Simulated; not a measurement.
# LaS (100): surface energy and levels

This session takes LaS and sets out to compute energy, relaxation and work function or band edges of the (100) face.

Method: DFT PBEsol, scalar-relativistic, plane waves, PAW.

3 further runs of the same task are left out: 3 set aside as unsound or not needed.

## Step 1: The starting structure

The structure is cubic, space group Fm-3m (No. 225). Conventional cell: a = 5.805 Å, b = 5.805 Å, c = 5.805 Å, α = 90.00°, β = 90.00°, γ = 90.00°. Around La (site symmetry m-3m) lie 6 S at 2.90 Å. Around S (site symmetry m-3m) lie 6 La at 2.90 Å.

Coordinates:

```
La S
1.0
     0.00000    2.90261    2.90261
     2.90261    0.00000    2.90261
     2.90261    2.90261    0.00000
La S
1 1
Cartesian
  0.0000 0.0000 0.0000
  2.9026 2.9026 2.9026
```

It is the result of an earlier relaxation at this level (volume 24.45 Å³/atom; gap on the mesh: none (metal)).

## Step 2: The bulk in the cell of the plane

The input, input.yaml:

```yaml
crystal:
  lattice:
    - [4.1049125969, 0.0, 0.0]
    - [0.0, 4.1049125969, 0.0]
    - [2.0524562984, 2.0524562984, 2.9026115334]
  atoms:
    - { symbol: La, position: [0.0, 0.0, 0.0] }
    - { symbol: S, position: [0.5, 0.5, 0.0] }
basis:
  ecutwfc: 420
kpoints:
  mp_grid: { grid: [9, 9, 12] }
hamiltonian:
  xc: pbesol
scf:
  occupations: { method: gaussian, width: 0.1 }
output:
  forces: true
  stress: true
  eigenvalues: true
```

Launch:

```sh
$ dft run input.yaml --threads 1 --pin off --max-ram 2560MiB --backend cpu --events-out ev --progress --plain --runs-dir out
```

Log (excerpt; [...] marks lines left out):

```text
Warning: crystal.symmetry: narrowed to the stabiliser of the k-point mesh — unitary ops 48 → 4; excluded 44 operations that carry a point of the 9×9×12 mesh (shift [0, 0, 0]) off the mesh (the run samples exactly the mesh kpoints.mp_grid names, as under crystal.symmetry.detect: false, and [...]
Warning: RAYON_NUM_THREADS=1 ignored (pool sized by the plan → 1); use --threads N
[...]
Pseudopotentials: kind: paw
Pseudopotential: La, paw, valence charge 11, recommended cutoff 420 eV (normal), La.paw
Pseudopotential: S, paw, valence charge 6, recommended cutoff 420 eV (normal), S.paw
Functional definition: PBEsol
[...]
Crystal: 2 atoms, lattice volume = 48.910 Å³
Basis set: ecut = 420 eV, 941 PW (Γ), exchange–correlation on 60×60×60 points (8 copies of the dense FFT grid, shifted against one another)
[...]
SCF iter   6: F=-7050.659678 eV  HF=-7050.659678 eV  |F-HF|=6.10e-9  |Δ(HF+E_count)|=   9.58e-8  Δρ=7.81e-6  dr2=1.53e-8  ethr=5.88e-10  ⟨swp⟩=5.7  Hψ=16803  notcnv=0
[...]
SCF converged after 6 iterations
Free energy (F): -7050.659678 eV
[...]
E sigma→0 (E₀):  -7050.657280 eV
Entropy (-TS):   -0.004795 eV (-2.397 meV/atom)
Fermi energy:    11.912576 eV
[...]
--- Forces (eV/Å), atoms counted from 1 ---
  atom   1  La     0.00000000     0.00000000     0.00000000
  atom   2  S      0.00000000     0.00000000     0.00000000
[...]
--- Stress (GPa, compression-positive) ---
       -0.056161      -0.005372      -0.001700
       -0.005372      -0.056161      -0.001700
       -0.001700      -0.001700       0.069338
  P = ⅓ Tr σ = -0.0143 GPa (-0.143 kbar)
--- Band table (eV; the first three rows and the last of 275) ---
  k-point 0: bands = ["-21.0146", "-4.5033", "-4.5019", "-4.5014", "-1.9855", "8.6852", "8.6863", "8.6865", "12.0808", "12.0811", "12.0823", "13.0887", "13.0899"]
[...]
```

Run time: 10 s. Hardware: 1 thread of Arm Neoverse V1, shared host; peak memory 0.44 GiB.

Bulk reference and slab share their plane, in-plane mesh and smearing. Its energy with the smearing taken to zero: -3525.3286 eV/atom.

## Step 3: The (100) slab

Planes are indexed in the bulk's conventional cell (Fm-3m (No. 225)), a = 5.805 Å, b = 5.805 Å, c = 5.805 Å, α = 90.00°, β = 90.00°, γ = 90.00°.

The slab is a (100) slab, 11.6 Å thick as cut, with 15 Å of vacuum; its outer planes are LaS (top) and LaS (bottom).

The slab as cut. Layers, bottom to top:

```csv
plane,atoms per cell,height over the lowest (Å)
1,LaS,0.00
2,LaS,2.90
3,LaS,5.81
4,LaS,8.71
5,LaS,11.61
```

## Step 4: The slab as cut, atoms at the bulk's places

The cell repeats along c, and a dipole correction in the vacuum removes the field between the copies.

The input, input.yaml:

```yaml
crystal:
  lattice:
    - [4.1049125969, 0.0, 0.0]
    - [0.0, 4.1049125969, 0.0]
    - [0.0, 0.0, 26.6104461337]
  atoms:
    - { symbol: La, position: [0.5, 0.5, 0.2818442037] }
    - { symbol: S, position: [0.0, 0.0, 0.2818442037] }
    - { symbol: La, position: [0.0, 0.0, 0.3909221018] }
    - { symbol: S, position: [0.5, 0.5, 0.3909221018] }
    - { symbol: La, position: [0.5, 0.5, 0.5] }
    - { symbol: S, position: [0.0, 0.0, 0.5] }
    - { symbol: La, position: [0.0, 0.0, 0.6090778982] }
    - { symbol: S, position: [0.5, 0.5, 0.6090778982] }
    - { symbol: La, position: [0.5, 0.5, 0.7181557963] }
    - { symbol: S, position: [0.0, 0.0, 0.7181557963] }
basis:
  ecutwfc: 420
kpoints:
  mp_grid: { grid: [9, 9, 1] }
hamiltonian:
  xc: pbesol
scf:
  occupations: { method: gaussian, width: 0.1 }
output:
  forces: true
  stress: true
  eigenvalues: true
  write_density: true
  write_potential: true
  elf: true
  volumetric_format: npy
efield:
  axis: 3
  dipole_correction: true
```

Launch:

```sh
$ dft run input.yaml --threads 1 --pin off --max-ram 2560MiB --backend cpu --events-out ev --progress --plain --runs-dir out
```

Log:

```text
Warning: RAYON_NUM_THREADS=1 ignored (pool sized by the plan → 1); use --threads N
Engine: dft, aarch64-unknown-linux-gnu
[... 4 set-up lines as earlier in the session ...]
  exchange = pbesol_x
  correlation = pbesol_c
Crystal: 10 atoms, lattice volume = 448.394 Å³
Basis set: ecut = 420 eV, 8753 PW (Γ), exchange–correlation on 60×60×360 points (8 copies of the dense FFT grid, shifted against one another)
Bands: 53, of which v1, the nominal top of the filled ones, is band 43 counted from 1 (42 counted from 0)
Symmetry: 8 space group operations
k-points: 15 of 81
Non-local potential: La, projectors of the file, l = 0: 3, l = 1: 2, l = 2: 2, l = 3: 3
Non-local potential: S, projectors of the file, l = 0: 2, l = 1: 2, l = 2: 2
PAW form: soft (Blöchl's): semilocal exchange-correlation on the pseudo side does not see the compensation charge
PAW frozen core: La, regenerated for the run's functional, and the local potential with it (the file was generated under x = pbe(κ = 0.804, μ = 0.2195149727645171), c = pbe(β = 0.06672455060314922))
PAW frozen core: S, regenerated for the run's functional, and the local potential with it (the file was generated under x = pbe(κ = 0.804, μ = 0.2195149727645171), c = pbe(β = 0.06672455060314922))
PAW one-centre angular grid: La, 590 points (default); XC on 64 Gauss nodes
PAW one-centre angular grid: S, 110 points (default); XC on 64 Gauss nodes
Initial density: superposition of atomic densities (neutral atoms: chi_scale 0, normalization atom), corrected by the library's trained network
Initial wavefunctions: pseudopotential atomic-orbital guess
Functional: x = pbesol(κ = 0.804, μ = 0.12345679012345678), c = pbesol(β = 0.046)
SCF iter   1: F=—  HF=-35251.694643 eV  |F-HF|=—  |Δ(HF+E_count)|=         —  Δρ=3.44e-3  dr2=1.64e-1  ethr=1.77e-3  p=0.000 e·Å  D=3.87e-14 V/Å  ΔV_dip=-0.00 eV  dr2_dipole=1.87e-7  V_vac-E_F(+/−)=2.41/2.41 eV  ⟨swp⟩=10.0  Hψ=4376  notcnv=0
efield: sawtooth ramp at fractional position 0.9500 (placed from the atoms, in the widest stretch of the axis that holds none; the zero of the levels goes with the place), width 0.1000; the density the first Hamiltonian is built on has a dipole p = 0.000 e·Å; the dipole correction subtracts the counter field D = 3.87e-14 V/Å, which shifts the + side's vacuum level by -0.00 eV against the − side's; the planar-averaged density in the ramp window peaks in size at 1.9e-5 e/Å³
preconditioner: auto → LDOS  [metal: Δε(μ)=0.045 eV  Ē_g=11.157 eV  σ=0.100 eV  W_gap=0.24  n_scr=60 (ndim 8)  ℏωp=15.2 eV  f_vac=0.411  D(μ)=4.00/eV (n_scr^D=10)  β→1.0]
SCF iter   2: F=—  HF=-35251.679101 eV  |F-HF|=—  |Δ(HF+E_count)|=   1.55e-2  Δρ=2.84e-3  dr2=1.05e-1  ethr=1.93e-4  p=0.000 e·Å  D=1.36e-5 V/Å  ΔV_dip=-0.00 eV  dr2_dipole=1.11e-7  V_vac-E_F(+/−)=1.56/1.56 eV  ⟨swp⟩=4.8  Hψ=1770  notcnv=0  defer=44
SCF iter   3: F=—  HF=-35251.659888 eV  |F-HF|=—  |Δ(HF+E_count)|=   1.92e-2  Δρ=5.53e-4  dr2=8.66e-3  ethr=1.24e-4  p=0.000 e·Å  D=4.55e-6 V/Å  ΔV_dip=-0.00 eV  dr2_dipole=2.04e-8  V_vac-E_F(+/−)=1.84/1.84 eV  ⟨swp⟩=3.8  Hψ=1544  notcnv=0  defer=41
SCF iter   4: F=—  HF=-35251.659044 eV  |F-HF|=—  |Δ(HF+E_count)|=   8.44e-4  Δρ=3.48e-4  dr2=1.09e-3  ethr=1.02e-5  p=-0.000 e·Å  D=-1.13e-6 V/Å  ΔV_dip=0.00 eV  dr2_dipole=2.85e-11  V_vac-E_F(+/−)=1.68/1.68 eV  ⟨swp⟩=2.1  Hψ=1375  notcnv=0  defer=41
SCF iter   5: F=—  HF=-35251.658781 eV  |F-HF|=—  |Δ(HF+E_count)|=   2.63e-4  Δρ=4.89e-5  dr2=1.61e-5  ethr=1.28e-6  p=-0.000 e·Å  D=-7.40e-7 V/Å  ΔV_dip=0.00 eV  dr2_dipole=4.16e-10  V_vac-E_F(+/−)=1.65/1.65 eV  ⟨swp⟩=2.1  Hψ=1141  notcnv=0  defer=41
SCF iter   6: F=—  HF=-35251.659062 eV  |F-HF|=—  |Δ(HF+E_count)|=   2.81e-4  Δρ=1.57e-5  dr2=2.04e-6  ethr=1.90e-8  p=-0.000 e·Å  D=-4.76e-7 V/Å  ΔV_dip=0.00 eV  dr2_dipole=3.31e-10  V_vac-E_F(+/−)=1.64/1.64 eV  ⟨swp⟩=2.5  Hψ=1404  notcnv=0  defer=41
SCF iter   7: F=-35251.659063 eV  HF=-35251.659063 eV  |F-HF|=4.25e-8  |Δ(HF+E_count)|=   6.88e-7  Δρ=3.88e-6  dr2=9.25e-8  ethr=1.18e-10  p=-0.000 e·Å  D=-7.93e-9 V/Å  ΔV_dip=0.00 eV  dr2_dipole=1.37e-11  V_vac-E_F(+/−)=1.64/1.64 eV  ⟨swp⟩=29.1  Hψ=8301  notcnv=0
SCF 1 converged in 7 iterations: F = -35251.659063 eV  dr2 = 9.25e-8
WARN: The output density's exchange-correlation potential varies sharply where the density is thin. Do not read a vacuum level from v_tot or v_xc, or from such a field of the output density. On a cell that repeats whose density bears no net charge and no dipole along the vacuum's axis use v_es (v_loc + v_h of the components); under efield.dipole_correction with no amplitude use v_es + v_field, which holds any external_charges[].barrier, or the levels of the report's work_function block, which leave it out; under a non-zero efield.amplitude the vacuum is tilted and has no level; on a cell that repeats and bears such a dipole with no correction it is tilted too, and efield.dipole_correction with no amplitude gives each side of its ramp a level where efield: is served; in a cell that repeats whose density bears a net charge (total_charge, or a fill off its count) it is curved and has none; of a slab under crystal.periodic whose density bears no net charge use v_es, which has a level on each side, short of where the two are joined; of another it falls or rises all the way out and has none; of a slab beside external_charges read slab_vacuum_level instead, which it has where they leave it neutral. The grid or the basis barely resolves most such structure, and the values can differ between equally converged runs; as a rule a tighter scf.convergence.dr2_threshold does not remove it. Where the density itself ripples (under the LDA too) a higher basis.ecutwfc lessens it. The files hold the spikes' plane waves up to the density's cutoff. Files: v_tot_of_output_density and the like, and their columns of v_z.tsv (output.write_potential); v_xc_of_output_density and the like, and their columns of v_comp_z.tsv (output.write_potential_components). Measured: with its Gaussian average of σ = 0.25 Å subtracted twice, the exchange-correlation potential is over 0.1 eV at 6282 of the grid points where the equally averaged density (valence and model cores) is under 1e-3 e/Å³, and 1.74 eV at the most among them, at an averaged density of 7.6e-7 e/Å³. The input density's (outcome.potential() and, of a run that writes arrays, v_tot and v_xc) is over 0.1 eV, so measured, at 5880 points of its own thin density, 0.752 eV at the most. See output.write_potential in the manual, Limitations
SCF converged after 7 iterations
Free energy (F): -35251.659063 eV
Harris-Foulkes:  -35251.659063 eV  (|F-HF|=4.25e-8)
Internal energy: -35251.638222 eV  (E = F + TS)
E sigma→0 (E₀):  -35251.648642 eV
Entropy (-TS):   -0.020841 eV (-2.084 meV/atom)
Fermi energy:    5.809292 eV
Dipole field:    D = -0.000003 V/Å  (p = -0.000008 e·Å, saw-weighted, corrected)
Work function:   Φ+ = 1.6395 eV   Φ− = 1.6394 eV
Levels:          The Fermi level and band energies are counted from a zero that moves with the ramp; work functions are not
--- Per-component energies (eV) ---
  E_band       = -607.417786
  E_kinetic    = 1503.115540
  E_local      = -38625.675312  (includes V_loc(G=0)·N_el)
  E_nonlocal   = 632.289105
  E_hartree    = 18708.950040
  E_xc         = -1177.588422
  E_vxc        = -1180.166581  (∫ρ·V_xc dr)
  E_paw        = -29568.875439  (= ΣΔE_a)
  E_vpaw       = -354.835453  (= ΣTr[D̂ρ^β])
  E_aug_tail   = 0.000008  (compensation charges beyond the density's cutoff)
  E_efield     = 0.000000  (sawtooth field / dipole correction)
  E_vefield    = 0.000000  (∫n·V_field dr)
  E_ewald      = 13274.988964
  E_core_change = 1.157294  (= ΣΔE_core)
  E_smearing   = -0.020841  (= −TS)
  E_closure    = -0.000000  (closes the sum)
  Σ components = -35251.659063   (vs F -35251.659063, Δ=0.00e0)
--- Forces (eV/Å), atoms counted from 1 ---
  atom   1  La     0.00000000     0.00000000     1.13665163
  atom   2  S     -0.00000000     0.00000000    -0.76736546
  atom   3  La     0.00000000     0.00000000    -0.00780849
  atom   4  S      0.00000000     0.00000000    -0.33189084
  atom   5  La     0.00000000     0.00000000    -0.00000079
  atom   6  S      0.00000000     0.00000000    -0.00000043
  atom   7  La    -0.00000000     0.00000000     0.00780949
  atom   8  S      0.00000000     0.00000000     0.33189071
  atom   9  La    -0.00000000     0.00000000    -1.13664993
  atom  10  S      0.00000000     0.00000000     0.76736774
  max |Σ_I F_I| component: 3.63e-6 eV/Å
--- Stress (GPa, compression-positive) ---
       -1.058926       0.000000       0.000000
        0.000000      -1.058926       0.000000
        0.000000       0.000000      -0.826899
  P = ⅓ Tr σ = -0.9816 GPa (-9.816 kbar)
--- Band table (eV; the first three rows and the last of 15) ---
  k-point 0: bands = ["-27.5578", "-27.5578", "-27.0906", "-27.0444", "-27.0091", "-11.6152", "-11.6036", "-11.3507", "-11.1689", "-11.1689", "-11.1681", "-11.1681", "-11.1033", "-10.8523", "-10.8523", "-10.7690", "-10.7374", "-10.7374", "-10.6377", "-10.6377", "-7.9671", "-7.8859", "-7.6628", "-7.6143", "-7.4424", "1.1022", "1.1828", "1.8321", "1.8390", "2.3179", "2.4120", "2.4120", "2.4821", "2.4821", "2.4948", "2.4948", "2.6203", "2.6203", "2.6490", "2.6490", "3.9272", "4.1687", "4.5870", "5.1356", "5.6968", "5.8892", "6.0828", "6.2029", "6.2029", "6.7844", "6.7844", "7.0015", "7.0206"]
  k-point 1: bands = ["-27.5543", "-27.5543", "-27.0848", "-27.0410", "-27.0080", "-11.6265", "-11.6120", "-11.4183", "-11.3343", "-11.2377", "-11.1577", "-11.1570", "-11.1346", "-10.9002", "-10.8645", "-10.8368", "-10.7282", "-10.7073", "-10.6841", "-10.6340", "-7.8035", "-7.7443", "-7.5295", "-7.4837", "-7.3195", "1.0550", "1.1291", "1.7750", "1.7820", "2.1077", "2.1731", "2.1786", "2.1976", "2.2386", "2.2578", "2.2856", "2.2930", "2.3338", "2.3962", "2.4221", "4.2829", "4.4974", "4.8792", "5.3820", "5.9096", "5.9735", "6.0650", "6.1979", "6.2617", "6.6824", "6.8105", "7.0687", "7.1298"]
  k-point 2: bands = ["-27.5454", "-27.5454", "-27.0692", "-27.0324", "-27.0062", "-11.6914", "-11.6869", "-11.6130", "-11.5880", "-11.3416", "-11.3373", "-11.1290", "-11.1287", "-11.0661", "-10.9277", "-10.7947", "-10.7409", "-10.7048", "-10.6786", "-10.6271", "-7.4373", "-7.4062", "-7.2117", "-7.1701", "-7.0210", "0.8723", "0.9095", "1.3591", "1.4375", "1.5687", "1.5949", "1.6274", "1.7352", "1.7830", "1.8264", "1.8516", "1.8531", "1.9221", "1.9486", "2.1967", "5.0791", "5.2468", "5.5536", "5.8518", "6.0977", "6.2094", "6.2960", "6.4029", "6.4331", "6.7462", "6.8883", "7.0646", "7.1346"]
  k-point 14: bands = ["-27.5036", "-27.5036", "-26.9996", "-26.9901", "-26.9898", "-11.5840", "-11.5829", "-11.5493", "-11.5450", "-11.4956", "-11.4795", "-11.3259", "-11.2716", "-11.1748", "-11.1007", "-11.0693", "-10.9655", "-10.9539", "-10.9399", "-10.9359", "-7.8318", "-7.7884", "-7.5490", "-7.5181", "-7.3426", "1.2558", "1.3537", "1.9498", "1.9672", "1.9966", "2.0466", "2.1089", "2.1526", "2.1712", "2.1980", "2.2316", "2.3313", "2.3640", "2.5122", "2.5144", "4.2276", "4.3470", "5.0392", "5.1188", "6.0775", "6.1354", "6.8652", "6.8770", "7.0964", "7.1149", "7.1635", "7.1735", "7.1914"]
```

Run time: 73 s. Hardware: 1 thread of Arm Neoverse V1, shared host; peak memory 0.65 GiB.

This gives work function 1.64 eV.

Plane-averaged electrostatic potential energy of an electron across the slab, counted from the Fermi level:

(z (Å), V (eV)): (1.77, 1.64), (2.37, 1.64), (2.66, 1.64), (3.25, 1.64), (3.55, 1.64), (4.14, 1.63), (4.73, 1.59), (5.03, 1.55), (5.62, 1.26), (5.91, 0.84), (6.50, -2.26), (7.10, -12.37), (7.39, -14.11), (7.98, -11.06), (8.28, -5.20), (8.87, 0.29), (9.17, -0.08), (9.76, -7.90), (10.35, -14.13), (10.64, -13.63), (11.24, -4.18), (11.53, -0.72), (12.12, -0.40), (12.71, -9.01), (13.01, -13.25), (13.60, -13.25), (13.90, -9.01), (14.49, -0.40), (15.08, -0.72), (15.37, -4.18), (15.97, -13.63), (16.26, -14.13), (16.85, -7.90), (17.44, -0.08), (17.74, 0.29), (18.33, -5.20), (18.63, -11.06), (19.22, -14.11), (19.51, -12.37), (20.11, -2.26), (20.70, 0.84), (20.99, 1.26), (21.58, 1.55), (21.88, 1.59), (22.47, 1.63), (23.06, 1.64), (23.36, 1.64), (23.95, 1.64), (24.25, 1.64), (24.84, 1.64)

Density in a lattice plane of the grid's cell (edges 4.10 and 26.61 Å, at 0.000 of the third edge), which holds S and La.

Ten even steps from ' ' (-0.04 e/Å³) to '@' (1.49 e/Å³):
```
            
            
            
            
++::      ::
##++..  ..++
==::      ::
@@@@..  ..@@
::..      ..
  **..  ..**
::..      ..
@@@@..  ..@@
==::      ::
##++..  ..++
++::      ::
            
            
            
            
            
```
Columns run along the first of these edges and rows up along the second, over one cell in 6 and 20 even steps from the bottom left corner. Atoms in the plane (fractional): S at (0.00, 0.28), La at (0.00, 0.39), S at (0.00, 0.50), La at (0.00, 0.61), S at (0.00, 0.72).

ELF in the same plane.

Values, 12 rows by 6 columns:
```
0.00 0.00 0.00 0.00 0.00 0.00
0.01 0.01 0.01 0.01 0.01 0.01
0.84 0.82 0.47 0.14 0.47 0.82
0.28 0.22 0.16 0.18 0.16 0.22
0.77 0.80 0.11 0.12 0.11 0.80
0.03 0.80 0.56 0.10 0.56 0.80
0.77 0.80 0.11 0.12 0.11 0.80
0.28 0.22 0.16 0.18 0.16 0.22
0.84 0.82 0.47 0.14 0.47 0.82
0.01 0.01 0.01 0.01 0.01 0.01
0.00 0.00 0.00 0.00 0.00 0.00
0.00 0.00 0.00 0.00 0.00 0.00
```
Columns run along the first of these edges and rows up along the second, over one cell in 6 and 12 even steps from the bottom left corner. Atoms in the plane (fractional): S at (0.00, 0.28), La at (0.00, 0.39), S at (0.00, 0.50), La at (0.00, 0.61), S at (0.00, 0.72).

Both are smooth fields of the valence electrons: close to the nuclei they are not physical.

The highest ELF values outside the cores: 0.87 in the shell around S, 0.9 Å from S.

[end of part 1 of 4]
